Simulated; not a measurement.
# TaGe (quartet): correlated methods under varied settings, part 2 of 2

Gaussian basis; the settings change from run to run.

## (5) CCSD on ROHF/def2-mTZVP

in.yaml reads:

```yaml
crystal:
  periodic: [false, false, false]
  atoms:
    - {symbol: Ta, position_ang: [0.000000, 0.000000, 0.000000]}
    - {symbol: Ge, position_ang: [0.000000, 0.000000, 2.421200]}
basis:
  gaussian: {orbitals: def2-mTZVP}
magnetization: {spin_polarized: false, initial_magnetization: 3}
hamiltonian: {pseudopotentials: {relativity: none}}
correlation: {method: ccsd, electrons: outside_noble_gas}
```

Command:

```
$ dft run in.yaml --threads 1 --pin off --events-out ev --progress --plain --max-ram 2393MiB
```

The program printed:

```text
Functional definition: HF
  name "HF"
  cite "Fock, Z. Phys. 61, 126 (1930) doi:10.1007/BF01340294"
  parent pbe
  exchange = exact_x
  correlation = 0
773 factors; integrals over basis functions are off by at most 2.5e-4 eV
mean field evaluation 1: about -58001.3756 eV, gradient 1.7e1 eV
mean field evaluation 2: about -58001.3824 eV, gradient 1.7e1 eV
mean field evaluation 4: about -58003.1391 eV, gradient 2.5e0 eV
mean field evaluation 8: about -58003.2838 eV, gradient 9.4e-1 eV
mean field evaluation 16: about -58003.3360 eV, gradient 2.3e-1 eV
mean field evaluation 32: about -58001.9269 eV, gradient 1.5e0 eV
mean field evaluation 64: about -58003.2864 eV, gradient 9.5e-1 eV
mean field evaluation 96: about -58003.3536 eV, gradient 5.3e-2 eV
mean field evaluation 128: about -58003.3540 eV, gradient 1.5e-6 eV
mean field evaluation 160: about -58002.3446 eV, gradient 7.9e-1 eV
mean field evaluation 192: about -58003.3539 eV, gradient 6.4e-2 eV
mean field evaluation 224: about -58003.0000 eV, gradient 4.0e0 eV
mean field evaluation 256: about -58003.3089 eV, gradient 1.8e-1 eV
mean field evaluation 288: about -58003.3537 eV, gradient 2.7e-2 eV
mean field evaluation 320: about -58001.8139 eV, gradient 1.1e0 eV
mean field evaluation 352: about -58002.1792 eV, gradient 1.4e-1 eV
mean field evaluation 384: about -58003.3380 eV, gradient 5.1e-1 eV
mean field evaluation 416: about -58001.8756 eV, gradient 7.7e-2 eV
mean field evaluation 448: about -58003.3091 eV, gradient 7.5e-3 eV
mean field evaluation 480: about -58003.3212 eV, gradient 1.6e0 eV
mean field evaluation 512: about -58003.3304 eV, gradient 2.4e-1 eV
mean field evaluation 544: about -58003.3076 eV, gradient 8.2e-2 eV
mean field evaluation 576: about -58003.3522 eV, gradient 7.1e-3 eV
mean field evaluation 608: about -58002.0438 eV, gradient 7.1e-1 eV
mean field evaluation 640: about -58001.9497 eV, gradient 1.5e0 eV
mean field evaluation 672: about -58002.0155 eV, gradient 1.3e0 eV
mean field evaluation 704: about -58002.3276 eV, gradient 1.4e-1 eV
mean field evaluation 736: about -58001.9591 eV, gradient 1.3e-1 eV
mean field evaluation 768: about -58003.3364 eV, gradient 9.0e-1 eV
mean field evaluation 800: about -58002.1368 eV, gradient 1.1e0 eV
mean field evaluation 832: about -58002.0248 eV, gradient 2.0e-1 eV
mean field evaluation 864: about -58002.2547 eV, gradient 2.8e-2 eV
mean field evaluation 896: about -58002.2553 eV, gradient 2.0e-2 eV
mean field evaluation 928: about -58001.6607 eV, gradient 2.6e0 eV
mean field evaluation 960: about -58002.0254 eV, gradient 8.8e-2 eV
mean field evaluation 992: about -58001.7733 eV, gradient 2.0e0 eV
mean field evaluation 1024: about -58001.5627 eV, gradient 1.8e0 eV
mean field evaluation 1056: about -58003.3076 eV, gradient 1.3e-1 eV
mean field evaluation 1088: about -58003.2512 eV, gradient 1.6e0 eV
mean field evaluation 1120: about -58003.3133 eV, gradient 5.5e-1 eV
mean field evaluation 1152: about -58003.3528 eV, gradient 8.5e-2 eV
mean field evaluation 1184: about -58002.6634 eV, gradient 5.1e-3 eV
mean field evaluation 1216: about -58002.6604 eV, gradient 3.1e-1 eV
mean field evaluation 1248: about -58002.1877 eV, gradient 6.1e-4 eV
mean field evaluation 1280: about -58001.8361 eV, gradient 7.0e-3 eV
mean field evaluation 1312: about -58001.7500 eV, gradient 1.9e-1 eV
mean field evaluation 1344: about -58001.7475 eV, gradient 3.0e-1 eV
mean field evaluation 1376: about -58002.1753 eV, gradient 5.0e-1 eV
mean field evaluation 1408: about -58002.1793 eV, gradient 2.3e-2 eV
mean field evaluation 1440: about -58001.7942 eV, gradient 9.8e-1 eV
mean field evaluation 1472: about -58001.9115 eV, gradient 2.6e-3 eV
mean field evaluation 1504: about -58001.2014 eV, gradient 6.5e-1 eV
mean field evaluation 1536: about -58003.3091 eV, gradient 2.8e-2 eV
mean field evaluation 1568: about -58003.3558 eV, gradient 1.0e-2 eV
mean field evaluation 1600: about -58002.2543 eV, gradient 4.4e-2 eV
mean field evaluation 1632: about -58003.3538 eV, gradient 5.2e-3 eV
mean field evaluation 1664: about -58003.3091 eV, gradient 7.1e-3 eV
mean field evaluation 1696: about -58003.3462 eV, gradient 1.0e-1 eV
mean field evaluation 1728: about -58003.3523 eV, gradient 9.3e-3 eV
mean field evaluation 1760: about -58002.3300 eV, gradient 1.7e-2 eV
mean field evaluation 1792: about -58000.8332 eV, gradient 8.3e0 eV
mean field evaluation 1824: about -58001.8108 eV, gradient 6.8e-1 eV
mean field evaluation 1856: about -58002.0395 eV, gradient 2.5e-1 eV
mean field evaluation 1888: about -58002.2526 eV, gradient 9.7e-2 eV
mean field evaluation 1920: about -58002.1794 eV, gradient 1.9e-2 eV
mean field evaluation 1952: about -58002.3307 eV, gradient 3.1e-3 eV
mean field evaluation 1984: about -58002.2076 eV, gradient 5.1e-1 eV
mean field evaluation 2016: about -58001.8985 eV, gradient 4.0e-1 eV
mean field evaluation 2048: about -58001.6720 eV, gradient 2.5e0 eV
mean field evaluation 2080: about -58001.8203 eV, gradient 2.0e-1 eV
mean field evaluation 2112: about -58001.6275 eV, gradient 1.6e-3 eV
mean field evaluation 2144: about -58002.0399 eV, gradient 3.1e0 eV
mean field evaluation 2176: about -58001.9577 eV, gradient 1.2e-1 eV
mean field evaluation 2208: about -58003.2925 eV, gradient 9.1e-1 eV
mean field evaluation 2240: about -58003.3537 eV, gradient 4.2e-2 eV
mean field evaluation 2272: about -58003.3091 eV, gradient 5.4e-3 eV
mean field evaluation 2304: about -58003.3522 eV, gradient 5.0e-3 eV
mean field evaluation 2336: about -58001.8953 eV, gradient 1.3e-1 eV
mean field -58003.35586140 eV, -2131.5840118199 hartree, gradient 1.7e-6 eV, S^2 3.750000; 38 other end points of the search recorded, 0 dependent functions left out
mean field evaluation 2368: about -58004.0394 eV, gradient 1.4e-1 eV
mean field evaluation 2400: about -58004.0401 eV, gradient 1.5e-1 eV
mean field evaluation 2432: about -57979.2634 eV, gradient 4.9e2 eV
mean field evaluation 2464: about -58004.1418 eV, gradient 2.6e-1 eV
mean field evaluation 2496: about -58004.3326 eV, gradient 1.6e-2 eV
mean field evaluation 2528: about -58003.5602 eV, gradient 2.6e-3 eV
mean field evaluation 2560: about -58003.8828 eV, gradient 1.8e0 eV
mean field evaluation 2592: about -58003.1093 eV, gradient 5.0e-1 eV
mean field evaluation 2624: about -58003.1749 eV, gradient 4.5e-1 eV
mean field evaluation 2656: about -58003.6932 eV, gradient 6.7e-1 eV
mean field evaluation 2688: about -58004.3312 eV, gradient 2.8e-1 eV
mean field evaluation 2720: about -58003.6463 eV, gradient 1.8e-1 eV
mean field evaluation 2752: about -58004.3324 eV, gradient 6.8e-2 eV
mean field evaluation 2784: about -58004.3341 eV, gradient 5.2e-2 eV
mean field evaluation 2816: about -58004.3326 eV, gradient 1.4e-5 eV
mean field evaluation 2848: about -58004.2347 eV, gradient 2.2e-1 eV
mean field evaluation 2880: about -58002.9801 eV, gradient 1.9e0 eV
mean field evaluation 2912: about -58004.0899 eV, gradient 3.0e-1 eV
mean field evaluation 2944: about -58004.2304 eV, gradient 5.0e-1 eV
mean field evaluation 2976: about -58004.3320 eV, gradient 2.0e-1 eV
mean field evaluation 3008: about -58003.3558 eV, gradient 2.2e-2 eV
mean field evaluation 3040: about -58003.3058 eV, gradient 7.2e-1 eV
determinant -58003.35586140 eV, -2131.5840118199 hartree, with singles and doubles -58008.24294796 eV, -2131.7636089381 hartree
determinant -58003.35400707 eV, -2131.5839436742 hartree, with singles and doubles -58008.20926853 eV, -2131.7623712422 hartree
determinant -58003.35400707 eV, -2131.5839436742 hartree, with singles and doubles -58008.20926048 eV, -2131.7623709462 hartree
determinant -58003.35230795 eV, -2131.5838812328 hartree, with singles and doubles -58008.23239548 eV, -2131.7632211419 hartree
determinant -58003.35225958 eV, -2131.5838794554 hartree, with singles and doubles -58008.22941913 eV, -2131.7631117630 hartree
determinant -58003.35221145 eV, -2131.5838776866 hartree, with singles and doubles -58008.23621267 eV, -2131.7633614209 hartree
determinant -58003.30908555 eV, -2131.5822928392 hartree, with singles and doubles -58007.95766883 eV, -2131.7531251236 hartree
determinant -58002.66335687 eV, -2131.5585627476 hartree, with singles and doubles -58006.94940560 eV, -2131.7160721332 hartree
determinant -58002.33071555 eV, -2131.5463384047 hartree, with singles and doubles -58007.17415519 eV, -2131.7243315283 hartree
determinant -58002.33000353 eV, -2131.5463122386 hartree, with singles and doubles -58007.00170505 eV, -2131.7179941027 hartree
determinant -58002.25545488 eV, -2131.5435726259 hartree, with singles and doubles -58007.42998517 eV, -2131.7337331067 hartree
determinant -58002.18767732 eV, -2131.5410818467 hartree, with singles and doubles -58006.46414124 eV, -2131.6982389971 hartree
determinant -58002.17942461 eV, -2131.5407785653 hartree, with singles and doubles -58006.90242671 eV, -2131.7143456909 hartree
determinant -58002.02592268 eV, -2131.5351374732 hartree, with singles and doubles -58006.81035530 eV, -2131.7109621291 hartree
determinant -58001.96135316 eV, -2131.5327645870 hartree, with singles and doubles -58006.60681540 eV, -2131.7034821758 hartree
determinant -58001.95156173 eV, -2131.5324047586 hartree, with singles and doubles -58006.64894072 eV, -2131.7050302528 hartree
determinant -58001.91154692 eV, -2131.5309342415 hartree, with singles and doubles -58006.07438427 eV, -2131.6839156925 hartree
determinant -58001.87601477 eV, -2131.5296284590 hartree, with singles and doubles -58006.72998860 eV, -2131.7080087073 hartree
determinant -58001.84557413 eV, -2131.5285097864 hartree, with singles and doubles -58006.03990076 eV, -2131.6826484470 hartree
determinant -58001.83608427 eV, -2131.5281610402 hartree, with singles and doubles -58006.17870024 eV, -2131.6877492339 hartree
determinant -58001.80656705 eV, -2131.5270763027 hartree, with singles and doubles -58006.34563754 eV, -2131.6938840665 hartree
determinant -58001.75249184 eV, -2131.5250890753 hartree, with singles and doubles -58005.79813569 eV, -2131.6737637446 hartree
determinant -58001.69425800 eV, -2131.5229490209 hartree, with singles and doubles -58005.74292058 eV, -2131.6717346266 hartree
determinant -58001.67999048 eV, -2131.5224246993 hartree, with singles and doubles -58005.78646856 eV, -2131.6733349855 hartree
determinant -58001.62748962 eV, -2131.5204953282 hartree, with singles and doubles -58006.13822262 eV, -2131.6862617086 hartree
determinant -58001.10813042 eV, -2131.5014092297 hartree, with singles and doubles -58005.51998562 eV, -2131.6635419178 hartree
determinant -58003.35586140 eV, -2131.5840118199 hartree, with singles and doubles -58008.22991921 eV, -2131.7631301406 hartree
determinant -58003.35400707 eV, -2131.5839436742 hartree, with singles and doubles -58008.20273433 eV, -2131.7621311145 hartree
determinant -58003.35400707 eV, -2131.5839436742 hartree, with singles and doubles -58008.20273513 eV, -2131.7621311438 hartree
determinant -58003.35230795 eV, -2131.5838812328 hartree, with singles and doubles -58008.22260690 eV, -2131.7628614180 hartree
determinant -58003.35225958 eV, -2131.5838794554 hartree, with no singles and doubles
determinant -58003.35221145 eV, -2131.5838776866 hartree, with singles and doubles -58008.22360215 eV, -2131.7628979927 hartree
determinant -58003.30908555 eV, -2131.5822928392 hartree, with singles and doubles -58007.93475363 eV, -2131.7522830054 hartree
determinant -58003.35225958 eV, -2131.5838794554 hartree, with singles and doubles -58008.20592099 eV, -2131.7622482224 hartree
determinant -58002.66335687 eV, -2131.5585627476 hartree, with singles and doubles -58006.93167303 eV, -2131.7154204735 hartree
determinant -58002.33071555 eV, -2131.5463384047 hartree, with singles and doubles -58007.15197857 eV, -2131.7235165526 hartree
determinant -58002.33000353 eV, -2131.5463122386 hartree, with singles and doubles -58006.97911224 eV, -2131.7171638322 hartree
determinant -58002.25545488 eV, -2131.5435726259 hartree, with singles and doubles -58007.40889062 eV, -2131.7329578964 hartree
determinant -58002.18767732 eV, -2131.5410818467 hartree, with singles and doubles -58006.44164170 eV, -2131.6974121543 hartree
determinant -58002.17942461 eV, -2131.5407785653 hartree, with singles and doubles -58006.86710671 eV, -2131.7130477048 hartree
determinant -58002.02592268 eV, -2131.5351374732 hartree, with singles and doubles -58006.78287546 eV, -2131.7099522634 hartree
determinant -58001.96135316 eV, -2131.5327645870 hartree, with singles and doubles -58006.58241774 eV, -2131.7025855784 hartree
determinant -58001.95156173 eV, -2131.5324047586 hartree, with singles and doubles -58006.62348699 eV, -2131.7040948453 hartree
determinant -58001.91154692 eV, -2131.5309342415 hartree, with singles and doubles -58006.05125683 eV, -2131.6830657748 hartree
determinant -58001.87601477 eV, -2131.5296284590 hartree, with singles and doubles -58006.70674913 eV, -2131.7071546726 hartree
determinant -58001.84557413 eV, -2131.5285097864 hartree, with singles and doubles -58006.01423536 eV, -2131.6817052610 hartree
determinant -58001.83608427 eV, -2131.5281610402 hartree, with singles and doubles -58006.14930979 eV, -2131.6866691546 hartree
determinant -58001.80656705 eV, -2131.5270763027 hartree, with singles and doubles -58006.31989494 eV, -2131.6929380433 hartree
determinant -58001.75249184 eV, -2131.5250890753 hartree, with singles and doubles -58005.77073425 eV, -2131.6727567601 hartree
determinant -58001.69425800 eV, -2131.5229490209 hartree, with singles and doubles -58005.72641782 eV, -2131.6711281613 hartree
determinant -58001.67999048 eV, -2131.5224246993 hartree, with singles and doubles -58005.75777277 eV, -2131.6722804344 hartree
determinant -58001.62748962 eV, -2131.5204953282 hartree, with singles and doubles -58006.11705572 eV, -2131.6854838392 hartree
determinant -58001.10813042 eV, -2131.5014092297 hartree, with singles and doubles -58005.49836696 eV, -2131.6627474468 hartree
determinant -58003.35225958 eV, -2131.5838794554 hartree, with no singles and doubles
unrestricted determinant -58004.33416247 eV, -2131.6199637209 hartree, S^2 5.1420
18 core orbitals not correlated: weight in the atoms' cores, before any rotation towards them, 0.999 or more for the frozen orbitals, at most 0.001 for the correlated occupied ones
reference -58003.35586140 eV, -2131.5840118199 hartree; 6, 3 occupied and 48, 51 virtual orbitals, 773 factors
second order -4.43153709 eV of doubles, -0.04272030 eV of singles
cycle   1  -4.87405600 eV  change    1.8e-6 eV  update   4.2e-6
WARN: the results are in doubt because among natural orbitals full CI differs from the method by -0.103 eV
Total energy: -58008.22991740 eV, -2131.7631300741 hartree
In doubt: among natural orbitals full CI differs from the method by -0.103 eV
```

Wall time 4 min (1 thread of Arm Neoverse V1, shared host); peak memory 0.28 GiB.

From the report: correlation -4.8741 eV; T1 0.062; largest double amplitude 0.12. Mind the lines of doubt at the end of the log.

## (6) The runs in one table

 † marks a result that the program doubts.

```tsv
level	correlated	functions	energy (eV)	time
HF (ROHF)/def2-SVP		64	-57996.4125	11 s
CCSD on UHF/def2-SVP †	outside noble gas	64	-58001.7144	42 s
BCCD/def2-SVP (beside a point charge, on r2SCAN orbitals) †	outside noble gas	64	-58002.0679	3.2 min
CCSD on ROHF/def2-mTZVP †	outside noble gas	72	-58008.2299	4 min
```

## (7) Summary of results

The summary covers parts 1 to 2.

```
quantity                             value
    runs                                 4
quickest          HF (ROHF)/def2-SVP, 11 s
 slowest  CCSD on ROHF/def2-mTZVP †, 4 min
```

In words: Total energies in different bases, with other cores or another treatment of relativity can't be set against each other. «valence» and «outside noble gas» are the program's key words; the logs give how many orbitals each freezes, and for Ga to Kr the 3d shell needn't follow the word's plain sense. CCSD on ROHF/def2-mTZVP † took 23 times as long as HF (ROHF)/def2-SVP; the jobs differ in more than the method.
